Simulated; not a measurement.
# C3H5BO: one molecule under many settings, part 2 of 2

Gaussian basis; the settings change from run to run. The steps go on from the part before.

## 7. r2SCAN50/cc-pVDZ

This run has a point charge of 0.50 e beside it, relativity set to scalar, the search for lower states set to full.

Contents of in.yaml:

```yaml
crystal:
  periodic: [false, false, false]
  atoms:
    - {symbol: O, position_ang: [0.783264, -0.491944, 1.887505]}
    - {symbol: C, position_ang: [0.597274, -0.882877, 0.549449]}
    - {symbol: C, position_ang: [-0.072350, 0.126992, -0.286368]}
    - {symbol: C, position_ang: [-0.403970, 0.389549, -1.567651]}
    - {symbol: B, position_ang: [-0.819167, 1.367249, -0.566080]}
    - {symbol: H, position_ang: [0.025530, 0.041175, 2.143351]}
    - {symbol: H, position_ang: [1.586686, -1.107448, 0.138815]}
    - {symbol: H, position_ang: [0.011451, -1.813459, 0.482093]}
    - {symbol: H, position_ang: [-0.282289, -0.052916, -2.547038]}
    - {symbol: H, position_ang: [-1.343229, 2.372478, -0.231079]}
basis:
  gaussian: {orbitals: cc-pVDZ, point_charges: [{charge: 0.50, position_ang: [5.540, -0.440, -0.009]}]}
hamiltonian: {xc: {name: r2SCAN50}, pseudopotentials: {relativity: scalar}}
scf: {lower_state_search: full}
output: {forces: true}
```

Started as:

```sh
> dft run in.yaml --threads 2 --pin off --events-out ev --progress --plain --max-ram 4352MiB
```

Output (excerpt; [...] marks lines left out):

```text
Functional definition: r2SCAN50
  name "r2SCAN50"
  cite "Bursch, Neugebauer, Ehlert & Grimme, J. Chem. Phys. 156, 134105 (2022) doi:10.1063/5.0086040"
  cite "Furness, Kaplan, Ning, Perdew & Sun, J. Phys. Chem. Lett. 11, 8208 (2020) doi:10.1021/acs.jpclett.0c02405"
  cite "Furness, Kaplan, Ning, Perdew & Sun, J. Phys. Chem. Lett. 11, 9248 (2020) doi:10.1021/acs.jpclett.0c03077"
  parent r2scan
[...]
871 factors; integrals over basis functions are off by at most 1.1e-3 eV
[...]
mean field -5912.25447493 eV, -217.2713444837 hartree, gradient 3.3e-5 eV, S^2 0.000000; 0 other end points of the search recorded, 0 dependent functions left out
[...]
reference -5912.25448067 eV, -217.2713446947 hartree; 18, 18 occupied and 77, 77 virtual orbitals, 871 factors
Total energy: -5912.25448067 eV, -217.2713446947 hartree
Relativity: scalar
Atom 0 at     0.783264    -0.491944     1.887505 Å, force    -0.257482     0.115914    -0.448389 eV/Å
Atom 1 at     0.597274    -0.882877     0.549449 Å, force    -0.078440     0.057050     0.498131 eV/Å
Atom 2 at    -0.072350     0.126992    -0.286368 Å, force     0.047737    -0.000451     0.009984 eV/Å
Atom 3 at    -0.403970     0.389549    -1.567651 Å, force     0.087282    -0.105343    -0.012922 eV/Å
Atom 4 at    -0.819167     1.367249    -0.566080 Å, force    -0.078399     0.129443     0.075369 eV/Å
Atom 5 at     0.025530     0.041175     2.143351 Å, force     0.284606    -0.265932    -0.139513 eV/Å
Atom 6 at     1.586686    -1.107448     0.138815 Å, force    -0.068335    -0.007941     0.006595 eV/Å
Atom 7 at     0.011451    -1.813459     0.482093 Å, force     0.074189     0.093207    -0.001533 eV/Å
Atom 8 at    -0.282289    -0.052916    -2.547038 Å, force    -0.016646    -0.010572    -0.006556 eV/Å
Atom 9 at    -1.343229     2.372478    -0.231079 Å, force     0.011004    -0.013766    -0.005639 eV/Å
Dipole moment:    -0.222081    -0.123283    -0.229705 e Å
```

Wall time 2.9 s (2 threads of Intel Xeon Platinum 8375C at 2.90GHz, shared host); peak memory 0.43 GiB.

Largest force 0.530 eV/Å, dipole 1.64 D.

## 8. SVWN5/6-31++G**

Set apart from the defaults: atoms shaken by 0.03 Å, a grid of angular degree 47, high accuracy.

Contents of in.yaml:

```yaml
crystal:
  periodic: [false, false, false]
  atoms:
    - {symbol: O, position_ang: [0.830929, -0.501657, 1.918727]}
    - {symbol: C, position_ang: [0.614094, -0.947029, 0.589772]}
    - {symbol: C, position_ang: [-0.053867, 0.129209, -0.291594]}
    - {symbol: C, position_ang: [-0.409384, 0.400079, -1.546102]}
    - {symbol: B, position_ang: [-0.812369, 1.368068, -0.570069]}
    - {symbol: H, position_ang: [0.017043, 0.090043, 2.179330]}
    - {symbol: H, position_ang: [1.566275, -1.086237, 0.114591]}
    - {symbol: H, position_ang: [-0.031374, -1.785252, 0.443387]}
    - {symbol: H, position_ang: [-0.323829, -0.032500, -2.571000]}
    - {symbol: H, position_ang: [-1.338148, 2.417778, -0.243799]}
basis:
  gaussian: {orbitals: "6-31++G**", final_grid: {core_spheres: 20, valence_spheres: 16, degree: 47}}
hamiltonian: {xc: {name: SVWN5}}
accuracy: high
output: {forces: true}
```

Same command.

Output (excerpt; [...] marks lines left out):

```text
Functional definition: SVWN5
  name "SVWN5"
  cite "Dirac, Proc. Camb. Phil. Soc. 26, 376 (1930) doi:10.1017/S0305004100016108"
  cite "Slater, Phys. Rev. 81, 385 (1951) doi:10.1103/PhysRev.81.385"
  cite "Vosko, Wilk & Nusair, Can. J. Phys. 58, 1200 (1980) doi:10.1139/p80-159"
[...]
2678 factors; integrals over basis functions are off by at most 3.4e-9 eV
[...]
mean field -5861.92868955 eV, -215.4219059832 hartree, gradient 3.2e-8 eV, S^2 0.000000; 0 other end points of the search recorded, 0 dependent functions left out
[...]
reference -5861.92869636 eV, -215.4219062333 hartree; 18, 18 occupied and 107, 107 virtual orbitals, 2678 factors
Total energy: -5861.92869636 eV, -215.4219062333 hartree
Atom 0 at     0.830929    -0.501657     1.918727 Å, force    -2.007214     0.777096     0.052179 eV/Å
Atom 1 at     0.614094    -0.947029     0.589772 Å, force    -0.793625     3.672224    -0.547768 eV/Å
Atom 2 at    -0.053867     0.129209    -0.291594 Å, force     0.748505    -1.277287     2.308772 eV/Å
Atom 3 at    -0.409384     0.400079    -1.546102 Å, force     0.074014    -0.843039    -2.714953 eV/Å
Atom 4 at    -0.812369     1.368068    -0.570069 Å, force    -0.518061     1.440582     1.019910 eV/Å
Atom 5 at     0.017043     0.090043     2.179330 Å, force     1.838133    -1.352895    -0.658794 eV/Å
Atom 6 at     1.566275    -1.086237     0.114591 Å, force     1.103219    -0.622621    -0.199898 eV/Å
Atom 7 at    -0.031374    -1.785252     0.443387 Å, force    -0.637595    -1.484229     0.283251 eV/Å
Atom 8 at    -0.323829    -0.032500    -2.571000 Å, force    -0.023798     0.195398     0.572742 eV/Å
Atom 9 at    -1.338148     2.417778    -0.243799 Å, force     0.216422    -0.505227    -0.115441 eV/Å
Dipole moment:    -0.173463    -0.156441    -0.274885 e Å
```

Run time: 5.5 s. Hardware: 2 threads of Intel Xeon Platinum 8375C at 2.90GHz, shared host; peak memory 0.43 GiB.

Largest force 3.797 eV/Å, dipole 1.73 D.

## 9. PBE0-DH/def2-TZVP

Options: high accuracy.

Contents of in.yaml:

```yaml
crystal:
  periodic: [false, false, false]
  atoms:
    - {symbol: O, position_ang: [0.783264, -0.491944, 1.887505]}
    - {symbol: C, position_ang: [0.597274, -0.882877, 0.549449]}
    - {symbol: C, position_ang: [-0.072350, 0.126992, -0.286368]}
    - {symbol: C, position_ang: [-0.403970, 0.389549, -1.567651]}
    - {symbol: B, position_ang: [-0.819167, 1.367249, -0.566080]}
    - {symbol: H, position_ang: [0.025530, 0.041175, 2.143351]}
    - {symbol: H, position_ang: [1.586686, -1.107448, 0.138815]}
    - {symbol: H, position_ang: [0.011451, -1.813459, 0.482093]}
    - {symbol: H, position_ang: [-0.282289, -0.052916, -2.547038]}
    - {symbol: H, position_ang: [-1.343229, 2.372478, -0.231079]}
basis:
  gaussian: {orbitals: def2-TZVP}
hamiltonian: {xc: {name: PBE0-DH}}
accuracy: high
output: {forces: true}
```

The command is unchanged.

Output (excerpt; [...] marks lines left out):

```text
Functional definition: PBE0-DH
  name "PBE0-DH"
  cite "Brémond & Adamo, J. Chem. Phys. 135, 024106 (2011) doi:10.1063/1.3604569"
  cite "Perdew, Burke & Ernzerhof, Phys. Rev. Lett. 77, 3865 (1996) doi:10.1103/PhysRevLett.77.3865"
[...]
3341 factors; integrals over basis functions are off by at most 6.5e-9 eV
[...]
mean field -5905.81920868 eV, -217.0348528109 hartree, gradient 2.9e-8 eV, S^2 0.000000; 0 other end points of the search recorded, 0 dependent functions left out
5 core orbitals not correlated: weight in the atoms' cores, before any rotation towards them, 1.000 or more for the frozen orbitals, at most 0.000 for the correlated occupied ones
reference -5905.81921070 eV, -217.0348528853 hartree; 13, 13 occupied and 167, 167 virtual orbitals, 3341 factors
second order -26.37966729 eV of doubles, -0.00000000 eV of singles
[...]
Total energy: -5909.11666911 eV, -217.1560322468 hartree
Atom 0 at     0.783264    -0.491944     1.887505 Å, force    -0.215162     0.080196    -0.152363 eV/Å
Atom 1 at     0.597274    -0.882877     0.549449 Å, force     0.057187    -0.098620     0.062538 eV/Å
Atom 2 at    -0.072350     0.126992    -0.286368 Å, force    -0.048904     0.082293    -0.058411 eV/Å
Atom 3 at    -0.403970     0.389549    -1.567651 Å, force     0.032458    -0.036427     0.038359 eV/Å
Atom 4 at    -0.819167     1.367249    -0.566080 Å, force     0.026003    -0.049108    -0.008383 eV/Å
Atom 5 at     0.025530     0.041175     2.143351 Å, force     0.178186    -0.133090    -0.065108 eV/Å
Atom 6 at     1.586686    -1.107448     0.138815 Å, force    -0.121453     0.039881     0.058614 eV/Å
Atom 7 at     0.011451    -1.813459     0.482093 Å, force     0.072427     0.131700     0.030215 eV/Å
Atom 8 at    -0.282289    -0.052916    -2.547038 Å, force    -0.014814     0.049546     0.118035 eV/Å
Atom 9 at    -1.343229     2.372478    -0.231079 Å, force     0.034070    -0.066371    -0.023496 eV/Å
Dipole moment:    -0.142454    -0.145194    -0.234755 e Å
```

Wall time 35 s (2 threads of Intel Xeon Platinum 8375C at 2.90GHz, shared host); peak memory 0.99 GiB.

Largest force 0.276 eV/Å, dipole 1.49 D.

## 10. r2SCANh/cc-pVDZ

Options: high accuracy.

Edit in.yaml of step 9 so:

```diff
@@ -14,4 +14,4 @@
 basis:
-  gaussian: {orbitals: def2-TZVP}
-hamiltonian: {xc: {name: PBE0-DH}}
+  gaussian: {orbitals: cc-pVDZ}
+hamiltonian: {xc: {name: r2SCANh}}
 accuracy: high
```

The command is unchanged.

Output (excerpt; [...] marks lines left out):

```text
Functional definition: r2SCANh
  name "r2SCANh"
  cite "Bursch, Neugebauer, Ehlert & Grimme, J. Chem. Phys. 156, 134105 (2022) doi:10.1063/5.0086040"
  cite "Furness, Kaplan, Ning, Perdew & Sun, J. Phys. Chem. Lett. 11, 8208 (2020) doi:10.1021/acs.jpclett.0c02405"
  cite "Furness, Kaplan, Ning, Perdew & Sun, J. Phys. Chem. Lett. 11, 9248 (2020) doi:10.1021/acs.jpclett.0c03077"
  parent r2scan
[...]
2216 factors; integrals over basis functions are off by at most 3.2e-9 eV
[...]
mean field -5910.39156544 eV, -217.2028838226 hartree, gradient 3.2e-8 eV, S^2 0.000000; 0 other end points of the search recorded, 0 dependent functions left out
[...]
reference -5910.39156615 eV, -217.2028838487 hartree; 18, 18 occupied and 77, 77 virtual orbitals, 2216 factors
Total energy: -5910.39156615 eV, -217.2028838487 hartree
Atom 0 at     0.783264    -0.491944     1.887505 Å, force     0.327142    -0.079427     0.131648 eV/Å
Atom 1 at     0.597274    -0.882877     0.549449 Å, force    -0.090008     0.162735     0.232323 eV/Å
Atom 2 at    -0.072350     0.126992    -0.286368 Å, force     0.224191    -0.269347     0.448278 eV/Å
Atom 3 at    -0.403970     0.389549    -1.567651 Å, force    -0.075695     0.000642    -0.515785 eV/Å
Atom 4 at    -0.819167     1.367249    -0.566080 Å, force    -0.201911     0.393089     0.140464 eV/Å
Atom 5 at     0.025530     0.041175     2.143351 Å, force    -0.213257     0.081971    -0.026792 eV/Å
Atom 6 at     1.586686    -1.107448     0.138815 Å, force     0.204312    -0.071469    -0.093956 eV/Å
Atom 7 at     0.011451    -1.813459     0.482093 Å, force    -0.132196    -0.232413    -0.083476 eV/Å
Atom 8 at    -0.282289    -0.052916    -2.547038 Å, force     0.037626    -0.136933    -0.280472 eV/Å
Atom 9 at    -1.343229     2.372478    -0.231079 Å, force    -0.080204     0.151152     0.047768 eV/Å
Dipole moment:    -0.116079    -0.162227    -0.196103 e Å
```

Run time: 8 s. Hardware: 2 threads of Intel Xeon Platinum 8375C at 2.90GHz, shared host; peak memory 0.43 GiB.

Largest force 0.569 eV/Å, dipole 1.34 D.

## 11. The runs in one table

| level | charge | multiplicity | geometry | functions | energy (eV) | time |
| --- | --- | --- | --- | --- | --- | --- |
| B3LYP/def2-TZVPD | 0 | 3 | scaled | 233 | -5911.230 | 28 s |
| B97M-V/def2-SVP | -1 | 2 | shaken | 95 | -5909.477 | 9.5 s |
| MP2/aug-pcseg-2 | 0 | 1 | shaken | 345 | -5895.116 | 4.4 s |
| RPA/pcseg-2 | 0 | 1 | shaken | 220 | -5907.599 | 4 s |
| wB97/STO-3G | 1 | 2 | relaxed | 30 | -5829.341 | 3.1 s |
| r2SCAN50/cc-pVDZ | 0 | 1 | relaxed, point charge | 95 | -5912.254 | 2.9 s |
| SVWN5/6-31++G** | 0 | 1 | shaken | 125 | -5861.929 | 5.5 s |
| PBE0-DH/def2-TZVP | 0 | 1 | relaxed | 185 | -5909.117 | 35 s |
| r2SCANh/cc-pVDZ | 0 | 1 | relaxed | 95 | -5910.392 | 8 s |

## 12. What came out

What follows sums up all 2 parts.

```
                                         quantity                    value
                                             runs                        9
                                         quickest  r2SCAN50/cc-pVDZ, 2.9 s
                                          slowest  PBE0-DH/def2-TZVP, 35 s
spread of total energies, same state and geometry                   1.3 eV
                  dipole, same state and geometry           1.34 to 1.49 D
```

PBE0-DH/def2-TZVP took 12 times as long as r2SCAN50/cc-pVDZ. The jobs differ in tasks and options as well as level. At the PBE0-D4/def2-TZVP geometry and in the same state, runs without warnings or point charges leave forces up to 0.57 eV/Å (r2SCANh/cc-pVDZ), against 3.8 eV/Å where the atoms were moved.
